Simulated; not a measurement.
# C2H8AlCl2N: one molecule under many settings

Aim: run C2H8AlCl2N under a spread of inputs, and see what each costs and gives.

The runs use an electronic-structure code, Gaussian basis; the settings change from run to run.

### 1 The geometry

An earlier PBE0-D4 in a triple-zeta def2 set relaxation fixed the geometry.

14 atoms, charge 0, spin multiplicity 1.

Atoms are counted from 1 here; the program's logs count them from 0.

Bond lengths: C1–N2 1.473 Å, C1–H7 1.089 Å, C1–H8 1.091 Å, C1–H9 1.089 Å, N2–Al3 2.015 Å, N2–H10 1.017 Å, N2–H11 1.017 Å, Al3–C4 1.946 Å, Al3–Cl5 2.139 Å, Al3–Cl6 2.140 Å, C4–H12 1.094 Å, C4–H13 1.094 Å, C4–H14 1.095 Å. Angles: N2–C1–H7 108.5°, N2–C1–H8 111.8°, N2–C1–H9 109.0°, H7–C1–H8 109.6°, H7–C1–H9 108.6°, H8–C1–H9 109.4°, C1–N2–Al3 115.7°, C1–N2–H10 110.2°, C1–N2–H11 110.9°, Al3–N2–H10 105.2°, Al3–N2–H11 108.4°, H10–N2–H11 105.9°, N2–Al3–C4 107.6°, N2–Al3–Cl5 97.4°, N2–Al3–Cl6 98.4°, C4–Al3–Cl5 117.6°, C4–Al3–Cl6 117.5°, Cl5–Al3–Cl6 113.9° and more.

### 2 HF/6-31++G**

Set apart from the defaults: finite nuclei, high accuracy.

The input, in.yaml:

```yaml
crystal:
  periodic: [false, false, false]
  atoms:
    - {symbol: C, position_ang: [-1.302983, 0.027678, -1.250523]}
    - {symbol: N, position_ang: [-0.130317, 0.841748, -0.886220]}
    - {symbol: Al, position_ang: [0.604344, 0.538791, 0.965046]}
    - {symbol: C, position_ang: [0.960100, -1.364855, 1.151791]}
    - {symbol: Cl, position_ang: [2.287447, 1.849577, 0.809521]}
    - {symbol: Cl, position_ang: [-1.027035, 1.353645, 2.084848]}
    - {symbol: H, position_ang: [-2.086786, 0.202253, -0.514575]}
    - {symbol: H, position_ang: [-1.674358, 0.275052, -2.246111]}
    - {symbol: H, position_ang: [-1.026277, -1.025257, -1.219342]}
    - {symbol: H, position_ang: [-0.364977, 1.831050, -0.921325]}
    - {symbol: H, position_ang: [0.623490, 0.710398, -1.555517]}
    - {symbol: H, position_ang: [0.044755, -1.963943, 1.135089]}
    - {symbol: H, position_ang: [1.452987, -1.565428, 2.107648]}
    - {symbol: H, position_ang: [1.626810, -1.740011, 0.368670]}
basis:
  gaussian: {orbitals: "6-31++G**", nuclear_model: gaussian}
hamiltonian: {xc: {name: HF}}
accuracy: high
output: {forces: true}
```

Started as:

```
$ dft run in.yaml --threads 4 --pin off --events-out ev --progress --plain --max-ram 11315MiB
```

The program printed (excerpt; [...] marks lines left out):

```text
Functional definition: HF
  name "HF"
  cite "Fock, Z. Phys. 61, 126 (1930) doi:10.1007/BF01340294"
  parent pbe
[...]
3760 factors; integrals over basis functions are off by at most 7.5e-9 eV
[...]
mean field -35264.08386348 eV, -1295.9311791282 hartree, gradient 2.8e-8 eV, S^2 0.000000; 0 other end points of the search recorded, 0 dependent functions left out
[...]
reference -35264.08386348 eV, -1295.9311791282 hartree; 37, 37 occupied and 137, 137 virtual orbitals, 3760 factors
Total energy: -35264.08386348 eV, -1295.9311791282 hartree
Atom 0 at    -1.302983     0.027678    -1.250523 Å, force    -0.387340    -0.277518    -0.058287 eV/Å
Atom 1 at    -0.130317     0.841748    -0.886220 Å, force     0.265821     0.499706    -0.451776 eV/Å
Atom 2 at     0.604344     0.538791     0.965046 Å, force     0.000358     0.012561    -0.025869 eV/Å
Atom 3 at     0.960100    -1.364855     1.151791 Å, force     0.103819    -0.389936     0.114675 eV/Å
Atom 4 at     2.287447     1.849577     0.809521 Å, force     0.236985     0.159917     0.034390 eV/Å
Atom 5 at    -1.027035     1.353645     2.084848 Å, force    -0.164495     0.105800     0.210684 eV/Å
Atom 6 at    -2.086786     0.202253    -0.514575 Å, force     0.205652    -0.046169    -0.268153 eV/Å
Atom 7 at    -1.674358     0.275052    -2.246111 Å, force     0.129258    -0.042768     0.273614 eV/Å
Atom 8 at    -1.026277    -1.025257    -1.219342 Å, force    -0.071212     0.299827    -0.047554 eV/Å
Atom 9 at    -0.364977     1.831050    -0.921325 Å, force     0.118435    -0.514762    -0.063067 eV/Å
Atom 10 at     0.623490     0.710398    -1.555517 Å, force    -0.416027     0.086399     0.313496 eV/Å
Atom 11 at     0.044755    -1.963943     1.135089 Å, force     0.181520     0.078261     0.004623 eV/Å
Atom 12 at     1.452987    -1.565428     2.107648 Å, force    -0.084112    -0.007555    -0.176351 eV/Å
Atom 13 at     1.626810    -1.740011     0.368670 Å, force    -0.118661     0.036237     0.139573 eV/Å
Dipole moment:    -0.487359    -0.383997    -1.266234 e Å
```

It took 8.5 s on 4 threads of Arm Neoverse V2, shared host; peak memory 1 GiB.

Largest force 0.724 eV/Å, dipole 6.77 D.

### 3 BLYP/def2-mTZVP

This run has coordinates scaled by 1.05, a grid of angular degree 23.

The input, in.yaml:

```yaml
crystal:
  periodic: [false, false, false]
  atoms:
    - {symbol: C, position_ang: [-1.368132, 0.029062, -1.313049]}
    - {symbol: N, position_ang: [-0.136833, 0.883835, -0.930531]}
    - {symbol: Al, position_ang: [0.634561, 0.565731, 1.013298]}
    - {symbol: C, position_ang: [1.008105, -1.433098, 1.209381]}
    - {symbol: Cl, position_ang: [2.401819, 1.942056, 0.849997]}
    - {symbol: Cl, position_ang: [-1.078387, 1.421327, 2.189091]}
    - {symbol: H, position_ang: [-2.191125, 0.212366, -0.540304]}
    - {symbol: H, position_ang: [-1.758076, 0.288805, -2.358417]}
    - {symbol: H, position_ang: [-1.077591, -1.076520, -1.280309]}
    - {symbol: H, position_ang: [-0.383226, 1.922603, -0.967391]}
    - {symbol: H, position_ang: [0.654665, 0.745918, -1.633293]}
    - {symbol: H, position_ang: [0.046993, -2.062140, 1.191843]}
    - {symbol: H, position_ang: [1.525636, -1.643700, 2.213030]}
    - {symbol: H, position_ang: [1.708151, -1.827011, 0.387103]}
basis:
  gaussian: {orbitals: def2-mTZVP, final_grid: {core_spheres: 8, valence_spheres: 7, degree: 23}}
hamiltonian: {xc: {name: BLYP}}
output: {forces: true}
```

Launched as before.

The program printed (excerpt; [...] marks lines left out):

```text
Functional definition: BLYP
  name "BLYP"
  cite "Becke, Phys. Rev. A 38, 3098 (1988) doi:10.1103/PhysRevA.38.3098"
  cite "Lee, Yang & Parr, Phys. Rev. B 37, 785 (1988) doi:10.1103/PhysRevB.37.785"
[...]
1547 factors; their error is unknown
[...]
mean field -35341.12399629 eV, -1298.7623517895 hartree, gradient 5.2e-5 eV, S^2 0.000000; 0 other end points of the search recorded, 0 dependent functions left out
[...]
reference -35341.12441912 eV, -1298.7623673281 hartree; 37, 37 occupied and 110, 110 virtual orbitals, 1547 factors
Total energy: -35341.12441912 eV, -1298.7623673281 hartree
Atom 0 at    -1.368132     0.029062    -1.313049 Å, force    -0.381566    -0.231550    -0.105872 eV/Å
Atom 1 at    -0.136833     0.883835    -0.930531 Å, force     0.096459     0.442684    -0.490364 eV/Å
Atom 2 at     0.634561     0.565731     1.013298 Å, force     0.023736    -0.113469     0.037997 eV/Å
[...]
Atom 4 at     2.401819     1.942056     0.849997 Å, force    -0.639358    -0.486964     0.029232 eV/Å
Atom 5 at    -1.078387     1.421327     2.189091 Å, force     0.598615    -0.294685    -0.435115 eV/Å
Atom 6 at    -2.191125     0.212366    -0.540304 Å, force     1.089489    -0.167985    -0.943992 eV/Å
Atom 7 at    -1.758076     0.288805    -2.358417 Å, force     0.513655    -0.281147     1.264800 eV/Å
Atom 8 at    -1.077591    -1.076520    -1.280309 Å, force    -0.288937     1.403598    -0.042234 eV/Å
Atom 9 at    -0.383226     1.922603    -0.967391 Å, force     0.268765    -1.395037    -0.078384 eV/Å
Atom 10 at     0.654665     0.745918    -1.633293 Å, force    -1.128276     0.200345     0.834850 eV/Å
Atom 11 at     0.046993    -2.062140     1.191843 Å, force     1.144807     0.712323     0.023361 eV/Å
Atom 12 at     1.525636    -1.643700     2.213030 Å, force    -0.612676     0.217531    -1.193567 eV/Å
Atom 13 at     1.708151    -1.827011     0.387103 Å, force    -0.820662     0.436819     0.970665 eV/Å
Dipole moment:    -0.481513    -0.399494    -1.257390 e Å
```

It took 1.2 s on 4 threads of Arm Neoverse V2, shared host.

Largest force 1.451 eV/Å, dipole 6.75 D.

### 4 wPBEh/cc-pVDZ

This run has multiplicity 3, atoms shaken by 0.08 Å.

The input, in.yaml:

```yaml
crystal:
  periodic: [false, false, false]
  atoms:
    - {symbol: C, position_ang: [-1.295886, -0.039185, -1.141744]}
    - {symbol: N, position_ang: [-0.276091, 0.878106, -0.936287]}
    - {symbol: Al, position_ang: [0.603550, 0.487382, 0.873964]}
    - {symbol: C, position_ang: [0.816028, -1.331497, 1.118771]}
    - {symbol: Cl, position_ang: [2.376928, 1.974754, 0.768000]}
    - {symbol: Cl, position_ang: [-1.081476, 1.389057, 2.075599]}
    - {symbol: H, position_ang: [-2.162679, 0.318927, -0.336811]}
    - {symbol: H, position_ang: [-1.686532, 0.349033, -2.337793]}
    - {symbol: H, position_ang: [-0.890598, -1.026713, -1.104601]}
    - {symbol: H, position_ang: [-0.293898, 1.762300, -0.981550]}
    - {symbol: H, position_ang: [0.726221, 0.677241, -1.653415]}
    - {symbol: H, position_ang: [0.086035, -1.971833, 1.208751]}
    - {symbol: H, position_ang: [1.379843, -1.659517, 2.078602]}
    - {symbol: H, position_ang: [1.555151, -1.774629, 0.378152]}
basis:
  gaussian: {orbitals: cc-pVDZ}
magnetization: {spin_polarized: true, initial_magnetization: 2}
hamiltonian: {xc: {name: wPBEh}}
output: {forces: true}
```

The command is unchanged.

The program printed:

```text
Functional definition: wPBEh
  name "wPBEh"
  cite "Heyd, Scuseria & Ernzerhof, J. Chem. Phys. 118, 8207 (2003) doi:10.1063/1.1564060"
  cite "Krukau, Vydrov, Izmaylov & Scuseria, J. Chem. Phys. 125, 224106 (2006) doi:10.1063/1.2404663"
  cite "Heyd & Scuseria, J. Chem. Phys. 120, 7274 (2004) doi:10.1063/1.1668634"
  cite "Ernzerhof & Perdew, J. Chem. Phys. 109, 3313 (1998) doi:10.1063/1.476928"
  cite "Perdew, Burke & Ernzerhof, Phys. Rev. Lett. 77, 3865 (1996) doi:10.1103/PhysRevLett.77.3865"
  parent pbe
  parameter a = 0.25
  parameter omega = 0.11/bohr
  exchange = wpbe_x - a*pbe_x_sr(omega) + a*exact_x_sr(omega)
  correlation = pbe_c
1313 factors; integrals over basis functions are off by at most 1.0e-3 eV
120 factors; integrals over basis functions are off by at most 2.7e-7 eV
mean field evaluation 1: about -35305.6701 eV, gradient 5.1e1 eV
mean field evaluation 2: about -35270.2354 eV, gradient 8.9e1 eV
mean field evaluation 4: about -35313.8450 eV, gradient 2.3e1 eV
mean field evaluation 8: about -35318.2754 eV, gradient 6.1e0 eV
mean field evaluation 16: about -35318.8697 eV, gradient 1.3e-1 eV
mean field evaluation 32: about -35318.8700 eV, gradient 7.3e-5 eV
mean field evaluation 64: about -35318.1829 eV, gradient 2.4e0 eV
mean field -35318.87004386 eV, -1297.9445341218 hartree, gradient 1.7e-5 eV, S^2 2.007197; 10 other end points of the search recorded, 0 dependent functions left out
the calculation of the forces begins
reference -35318.87008824 eV, -1297.9445357527 hartree; 38, 36 occupied and 98, 100 virtual orbitals, 1313 factors
Total energy: -35318.87008824 eV, -1297.9445357527 hartree
Atom 0 at    -1.295886    -0.039185    -1.141744 Å, force    -3.938768     4.139971     0.436483 eV/Å
Atom 1 at    -0.276091     0.878106    -0.936287 Å, force     0.989616    -8.560240     0.723176 eV/Å
Atom 2 at     0.603550     0.487382     0.873964 Å, force     0.815703     2.524627     0.875416 eV/Å
Atom 3 at     0.816028    -1.331497     1.118771 Å, force     6.893530     0.207686     0.779754 eV/Å
Atom 4 at     2.376928     1.974754     0.768000 Å, force    -1.279994    -1.004615     0.135714 eV/Å
Atom 5 at    -1.081476     1.389057     2.075599 Å, force     0.631539    -0.206377    -0.451007 eV/Å
Atom 6 at    -2.162679     0.318927    -0.336811 Å, force     1.481996    -1.742233    -2.390663 eV/Å
Atom 7 at    -1.686532     0.349033    -2.337793 Å, force     0.718380    -1.017000     2.182812 eV/Å
Atom 8 at    -0.890598    -1.026713    -1.104601 Å, force     0.067486    -1.293461    -0.114137 eV/Å
Atom 9 at    -0.293898     1.762300    -0.981550 Å, force    -1.551897     9.484774    -0.432919 eV/Å
Atom 10 at     0.726221     0.677241    -1.653415 Å, force     1.644202    -0.788459    -1.082016 eV/Å
Atom 11 at     0.086035    -1.971833     1.208751 Å, force    -5.204356    -3.542411    -0.037173 eV/Å
Atom 12 at     1.379843    -1.659517     2.078602 Å, force    -0.469237     1.204025    -0.805941 eV/Å
Atom 13 at     1.555151    -1.774629     0.378152 Å, force    -0.798201     0.593715     0.180499 eV/Å
Dipole moment:    -0.649839    -0.486676    -0.289542 e Å
```

Wall time 14 s (4 threads of Arm Neoverse V2, shared host); peak memory 0.71 GiB.

Largest force 9.621 eV/Å, dipole 4.14 D, ⟨S²⟩ 2.007.

### 5 PBE0/cc-pVTZ-DK

Options: the search for lower states set to off.

The input, in.yaml:

```yaml
crystal:
  periodic: [false, false, false]
  atoms:
    - {symbol: C, position_ang: [-1.302983, 0.027678, -1.250523]}
    - {symbol: N, position_ang: [-0.130317, 0.841748, -0.886220]}
    - {symbol: Al, position_ang: [0.604344, 0.538791, 0.965046]}
    - {symbol: C, position_ang: [0.960100, -1.364855, 1.151791]}
    - {symbol: Cl, position_ang: [2.287447, 1.849577, 0.809521]}
    - {symbol: Cl, position_ang: [-1.027035, 1.353645, 2.084848]}
    - {symbol: H, position_ang: [-2.086786, 0.202253, -0.514575]}
    - {symbol: H, position_ang: [-1.674358, 0.275052, -2.246111]}
    - {symbol: H, position_ang: [-1.026277, -1.025257, -1.219342]}
    - {symbol: H, position_ang: [-0.364977, 1.831050, -0.921325]}
    - {symbol: H, position_ang: [0.623490, 0.710398, -1.555517]}
    - {symbol: H, position_ang: [0.044755, -1.963943, 1.135089]}
    - {symbol: H, position_ang: [1.452987, -1.565428, 2.107648]}
    - {symbol: H, position_ang: [1.626810, -1.740011, 0.368670]}
basis:
  gaussian: {orbitals: cc-pVTZ-DK}
hamiltonian: {xc: {name: PBE0}}
scf: {lower_state_search: off}
```

Same command.

The program printed (excerpt; [...] marks lines left out):

```text
Functional definition: PBE0
  name "PBE0"
  cite "Adamo & Barone, J. Chem. Phys. 110, 6158 (1999) doi:10.1063/1.478522"
  cite "Perdew, Burke & Ernzerhof, Phys. Rev. Lett. 77, 3865 (1996) doi:10.1103/PhysRevLett.77.3865"
  parent pbe
[...]
1905 factors; their error is unknown
[...]
mean field -35420.08762146 eV, -1301.6642114909 hartree, gradient 5.6e-6 eV, S^2 0.000000; 0 other end points of the search recorded, 0 dependent functions left out
reference -35420.08765625 eV, -1301.6642127695 hartree; 37, 37 occupied and 267, 267 virtual orbitals, 1905 factors
Total energy: -35420.08765625 eV, -1301.6642127695 hartree
Relativity: scalar
Checks for a lower state left out: stability, starts, cluster_reference, orbital_swaps, neighbouring_geometries, increment
```

It took 3.9 s on 4 threads of Arm Neoverse V2, shared host; peak memory 0.85 GiB.

### 6 wB97X-V/def2-mTZVP

Options: coordinates scaled by 1.05, density fitting with cc-pVTZ-jkfit, a grid of angular degree 23, relativity set to scalar, the search for lower states set to light.

The input, in.yaml:

```yaml
crystal:
  periodic: [false, false, false]
  atoms:
    - {symbol: C, position_ang: [-1.368132, 0.029062, -1.313049]}
    - {symbol: N, position_ang: [-0.136833, 0.883835, -0.930531]}
    - {symbol: Al, position_ang: [0.634561, 0.565731, 1.013298]}
    - {symbol: C, position_ang: [1.008105, -1.433098, 1.209381]}
    - {symbol: Cl, position_ang: [2.401819, 1.942056, 0.849997]}
    - {symbol: Cl, position_ang: [-1.078387, 1.421327, 2.189091]}
    - {symbol: H, position_ang: [-2.191125, 0.212366, -0.540304]}
    - {symbol: H, position_ang: [-1.758076, 0.288805, -2.358417]}
    - {symbol: H, position_ang: [-1.077591, -1.076520, -1.280309]}
    - {symbol: H, position_ang: [-0.383226, 1.922603, -0.967391]}
    - {symbol: H, position_ang: [0.654665, 0.745918, -1.633293]}
    - {symbol: H, position_ang: [0.046993, -2.062140, 1.191843]}
    - {symbol: H, position_ang: [1.525636, -1.643700, 2.213030]}
    - {symbol: H, position_ang: [1.708151, -1.827011, 0.387103]}
basis:
  gaussian: {orbitals: def2-mTZVP, fitting: {mean_field: cc-pVTZ-jkfit}, final_grid: {core_spheres: 8, valence_spheres: 7, degree: 23}}
hamiltonian: {xc: {name: wB97X-V}, pseudopotentials: {relativity: scalar}}
scf: {lower_state_search: light}
output: {forces: true}
```

The command is unchanged.

The program printed (excerpt; [...] marks lines left out):

```text
Functional definition: wB97X-V
  name "wB97X-V"
  cite "Mardirossian & Head-Gordon, Phys. Chem. Chem. Phys. 16, 9904 (2014) doi:10.1039/C3CP54374A"
  cite "Becke, J. Chem. Phys. 107, 8554 (1997) doi:10.1063/1.475007"
  cite "Vydrov & Van Voorhis, J. Chem. Phys. 133, 244103 (2010) doi:10.1063/1.3521275"
[...]
      + integral(e_c_pw_opposite_spin*poly(b97_u_opposite, cos0, cos1)) + vv10(b, c)
840 factors; integrals over basis functions are off by at most 2.3e-1 eV
840 factors; integrals over basis functions are off by at most 3.8e-7 eV
[...]
mean field -35417.81767501 eV, -1301.5807924977 hartree, gradient 2.8e-5 eV, S^2 0.000000; 0 other end points of the search recorded, 0 dependent functions left out
[...]
reference -35417.81767260 eV, -1301.5807924091 hartree; 37, 37 occupied and 110, 110 virtual orbitals, 840 factors
Total energy: -35417.81767260 eV, -1301.5807924091 hartree
[...]
Atom 4 at     2.401819     1.942056     0.849997 Å, force    -1.074866    -0.791836     0.046038 eV/Å
Atom 5 at    -1.078387     1.421327     2.189091 Å, force     0.987850    -0.480918    -0.746385 eV/Å
Atom 6 at    -2.191125     0.212366    -0.540304 Å, force     1.241337    -0.186013    -1.061948 eV/Å
Atom 7 at    -1.758076     0.288805    -2.358417 Å, force     0.625342    -0.305936     1.485001 eV/Å
Atom 8 at    -1.077591    -1.076520    -1.280309 Å, force    -0.307269     1.603710    -0.025404 eV/Å
Atom 9 at    -0.383226     1.922603    -0.967391 Å, force     0.338311    -1.782804    -0.058705 eV/Å
Atom 10 at     0.654665     0.745918    -1.633293 Å, force    -1.432776     0.237460     1.103641 eV/Å
Atom 11 at     0.046993    -2.062140     1.191843 Å, force     1.313910     0.841296     0.022962 eV/Å
Atom 12 at     1.525636    -1.643700     2.213030 Å, force    -0.711913     0.256548    -1.384324 eV/Å
Atom 13 at     1.708151    -1.827011     0.387103 Å, force    -0.955231     0.518487     1.119993 eV/Å
Dipole moment:    -0.498842    -0.429748    -1.305691 e Å
```

Run time: 4.1 s. Hardware: 4 threads of Arm Neoverse V2, shared host; peak memory 0.49 GiB.

Largest force 1.824 eV/Å, dipole 7.02 D.

### 7 HF/def2-TZVP

Set apart from the defaults: multiplicity 3, high accuracy, the search for lower states set to light.

The input, in.yaml:

```yaml
crystal:
  periodic: [false, false, false]
  atoms:
    - {symbol: C, position_ang: [-1.302983, 0.027678, -1.250523]}
    - {symbol: N, position_ang: [-0.130317, 0.841748, -0.886220]}
    - {symbol: Al, position_ang: [0.604344, 0.538791, 0.965046]}
    - {symbol: C, position_ang: [0.960100, -1.364855, 1.151791]}
    - {symbol: Cl, position_ang: [2.287447, 1.849577, 0.809521]}
    - {symbol: Cl, position_ang: [-1.027035, 1.353645, 2.084848]}
    - {symbol: H, position_ang: [-2.086786, 0.202253, -0.514575]}
    - {symbol: H, position_ang: [-1.674358, 0.275052, -2.246111]}
    - {symbol: H, position_ang: [-1.026277, -1.025257, -1.219342]}
    - {symbol: H, position_ang: [-0.364977, 1.831050, -0.921325]}
    - {symbol: H, position_ang: [0.623490, 0.710398, -1.555517]}
    - {symbol: H, position_ang: [0.044755, -1.963943, 1.135089]}
    - {symbol: H, position_ang: [1.452987, -1.565428, 2.107648]}
    - {symbol: H, position_ang: [1.626810, -1.740011, 0.368670]}
basis:
  gaussian: {orbitals: def2-TZVP}
magnetization: {spin_polarized: true, initial_magnetization: 2}
hamiltonian: {xc: {name: HF}}
accuracy: high
scf: {lower_state_search: light}
```

Same command.

The program printed (excerpt; [...] marks lines left out):

```text
Functional definition: HF
  name "HF"
  cite "Fock, Z. Phys. 61, 126 (1930) doi:10.1007/BF01340294"
  parent pbe
[...]
4583 factors; integrals over basis functions are off by at most 3.9e-8 eV
[...]
mean field -35260.03272438 eV, -1295.7823025122 hartree, gradient 7.6e-8 eV, S^2 2.008202; 3 other end points of the search recorded, 0 dependent functions left out
reference -35260.03272438 eV, -1295.7823025122 hartree; 38, 36 occupied and 214, 216 virtual orbitals, 4583 factors
Total energy: -35260.03272438 eV, -1295.7823025122 hartree
```

Run time: 2 min. Hardware: 4 threads of Arm Neoverse V2, shared host; peak memory 2.2 GiB.

⟨S²⟩ 2.008.

(Part 1 of 2 ends here.)
